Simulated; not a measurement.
# An interface of Au on GaAs, part 2 of 2

The task, for GaAs: build the interface, and read its line-up and energy.

DFT PBE, scalar-relativistic, plane waves, PAW. Earlier steps stand in the parts before.

**4. The substrate alone at its places in the stack**


The input, input.yaml:

```yaml
crystal:
  lattice:
    - [4.0626003623, 0.0, 0.0]
    - [0.0, 5.7453845309, 0.0]
    - [0.0, 0.0, 29.4456596243]
  atoms:
    - { symbol: Ga, position: [0.5000213498, 0.5276041627, 0.2723601088] }
    - { symbol: As, position: [2.15499e-05, 0.7350000771, 0.2481373414] }
    - { symbol: Ga, position: [1.97417e-05, -0.0450496317, 0.3213865368] }
    - { symbol: As, position: [0.5000206831, 0.2043065213, 0.3268952387] }
    - { symbol: Ga, position: [0.5000355876, 0.4580691865, 0.3965079484] }
    - { symbol: As, position: [3.20265e-05, 0.7066826394, 0.392131218] }
    - { symbol: Ga, position: [-9.0858e-06, -0.0397118008, 0.4598343203] }
    - { symbol: As, position: [0.4999922577, 0.2226277894, 0.467199487] }
basis:
  ecutwfc: 420
kpoints:
  mp_grid: { grid: [9, 6, 1] }
hamiltonian:
  xc: pbe
scf:
  occupations: { method: gaussian, width: 0.1 }
output:
  forces: true
  stress: true
  eigenvalues: true
efield:
  axis: 3
  dipole_correction: true
  ramp_width: 0.04
```

Launch:

```sh
$ dft run input.yaml --threads 4 --pin off --max-ram 10240MiB --backend cpu --events-out ev --progress --plain --runs-dir out
```

The log of the run, shortened:

```text
[...]
SCF converged after 9 iterations
Free energy (F): -34557.319200 eV
[...]
E sigma→0 (E₀):  -34557.319200 eV
Entropy (-TS):   -0.000000 eV (-0.000 meV/atom)
Fermi energy:    -1.120286 eV
Dipole field:    D = -0.001284 V/Å  (p = -0.004875 e·Å, saw-weighted, corrected)
Work function:   Φ+ = 4.5528 eV   Φ− = 4.5150 eV
Levels:          The Fermi level and band energies are counted from a zero that moves with the ramp; work functions are not
[...]
--- Forces (eV/Å), atoms counted from 1 ---
  atom   1  Ga     0.00001131    -0.14749640    -0.03205556
  atom   2  As    -0.00000628     0.01397183     0.09391707
  atom   3  Ga     0.00001599     0.21510276    -0.16462789
  atom   4  As    -0.00000878     0.02684301    -0.12908042
  atom   5  Ga    -0.00011135    -0.47634997    -0.19381942
  atom   6  As    -0.00005560    -0.39617654     0.40259737
  atom   7  Ga     0.00002979     1.36631974    -0.95191188
  atom   8  As     0.00012490    -0.60212995     0.97493419
[...]
--- Stress (GPa, compression-positive) ---
       -0.586817       0.000036       0.000068
        0.000036      -0.428384       0.301361
        0.000068       0.301361       0.125509
  P = ⅓ Tr σ = -0.2966 GPa (-2.966 kbar)
--- Band table (eV; the first three rows and the last of 28) ---
[...]
```

Wall time 34 s (4 threads of Intel Xeon Platinum 8488C (Sapphire Rapids), shared host); peak memory 1.8 GiB.

This gives gap on the mesh 0.61 eV (a mesh can miss band crossings, so it may be none).

**5. The film alone at its places in the stack**

The input, input.yaml:

```yaml
crystal:
  lattice:
    - [4.0626003623, 0.0, 0.0]
    - [0.0, 5.7453845309, 0.0]
    - [0.0, 0.0, 29.4456596243]
  atoms:
    - { symbol: Au, position: [-0.0001776242, 0.7804229497, 0.538190712] }
    - { symbol: Au, position: [-0.0001808495, 0.2943065237, 0.5323491124] }
    - { symbol: Au, position: [0.4998130212, 0.029577206, 0.5876641867] }
    - { symbol: Au, position: [0.499814506, 0.5229354814, 0.587533621] }
    - { symbol: Au, position: [0.9998171575, 0.2729413791, 0.6387439003] }
    - { symbol: Au, position: [0.999811418, 0.771607242, 0.6389901729] }
    - { symbol: Au, position: [0.4998203957, 0.5213770601, 0.6944567024] }
    - { symbol: Au, position: [0.4998203347, 0.0200582081, 0.6938379618] }
    - { symbol: Au, position: [0.9998242469, 0.7710143216, 0.7411997861] }
    - { symbol: Au, position: [0.9998210306, 0.2700390433, 0.739786044] }
basis:
  ecutwfc: 420
kpoints:
  mp_grid: { grid: [9, 6, 1] }
hamiltonian:
  xc: pbe
scf:
  occupations: { method: gaussian, width: 0.1 }
output:
  forces: true
  stress: true
  eigenvalues: true
  write_density: true
  write_potential: true
  elf: true
  volumetric_format: npy
efield:
  axis: 3
  dipole_correction: true
  ramp_width: 0.04
```

Launch:

```sh
$ dft run input.yaml --threads 4 --pin off --max-ram 10240MiB --backend cpu --events-out ev --progress --plain --runs-dir out
```

The log of the run, shortened:

```text
[...]
WARN: The input density's exchange-correlation potential varies sharply where the density is thin. Do not read a vacuum level from v_tot or v_xc, or from such a field of the output density. On a cell that repeats whose density bears no net charge and no dipole along the vacuum's axis use [...]
SCF converged after 8 iterations
Free energy (F): -131490.543476 eV
[...]
E sigma→0 (E₀):  -131490.536496 eV
Entropy (-TS):   -0.013961 eV (-1.396 meV/atom)
Fermi energy:    1.382795 eV
Dipole field:    D = 0.001018 V/Å  (p = 0.003868 e·Å, saw-weighted, corrected)
Work function:   Φ+ = 4.8938 eV   Φ− = 4.9238 eV
Levels:          The Fermi level and band energies are counted from a zero that moves with the ramp; work functions are not
[...]
--- Forces (eV/Å), atoms counted from 1 ---
  atom   1  Au     0.00000000     0.26261415     0.09705310
  atom   2  Au     0.00000000    -0.33915765     0.57885455
  atom   3  Au     0.00000000    -0.00902592    -0.38034576
  atom   4  Au     0.00000000     0.06248351    -0.29158189
  atom   5  Au     0.00000000    -0.02306169     0.03317692
  atom   6  Au     0.00000000     0.03979877     0.13992635
  atom   7  Au     0.00000000     0.01844427    -0.12583859
  atom   8  Au     0.00000000    -0.01115388    -0.08971464
[...]
--- Stress (GPa, compression-positive) ---
       -0.495577       0.000000       0.000000
        0.000000      -1.081637       0.049885
        0.000000       0.049885      -0.309664
  P = ⅓ Tr σ = -0.6290 GPa (-6.290 kbar)
--- Band table (eV; the first three rows and the last of 20) ---
[...]
```

It took 46 s on 4 threads of Intel Xeon Platinum 8488C (Sapphire Rapids), shared host; peak memory 2.3 GiB.

Read from this run: work function 4.89 eV (top face), 4.92 eV (bottom face).

**6. What the interface gives**

```tsv
quantity	value
distance across the interface	1.92 Å
slope of the mean potential in base and film	+0.278, +0.607 eV/Å
excess energy, interface and two free faces	2.23 J/m²
work of separation, rigid parts	1.06 J/m²
```

**7. What came out**

The summary covers parts 1 to 2.

| quantity | value |
| --- | --- |
| excess energy, interface and two free faces (shift (0.5, 0.5)) | 2.23 J/m² |
| work of separation, rigid parts (shift (0.5, 0.5)) | 1.06 J/m² |

**Reading.** The mean potential slopes too steeply across these thin layers for an offset or barrier to be read. Against the base's bulk and the strained film's bulk the cell costs 2.23 J/m² for the interface and two free faces. Pulling the frozen parts apart takes 1.06 J/m². A small gap on a finite set of k points may hide a crossing between them. These runs have no spin-orbit coupling; with Au it would split and shift bands.
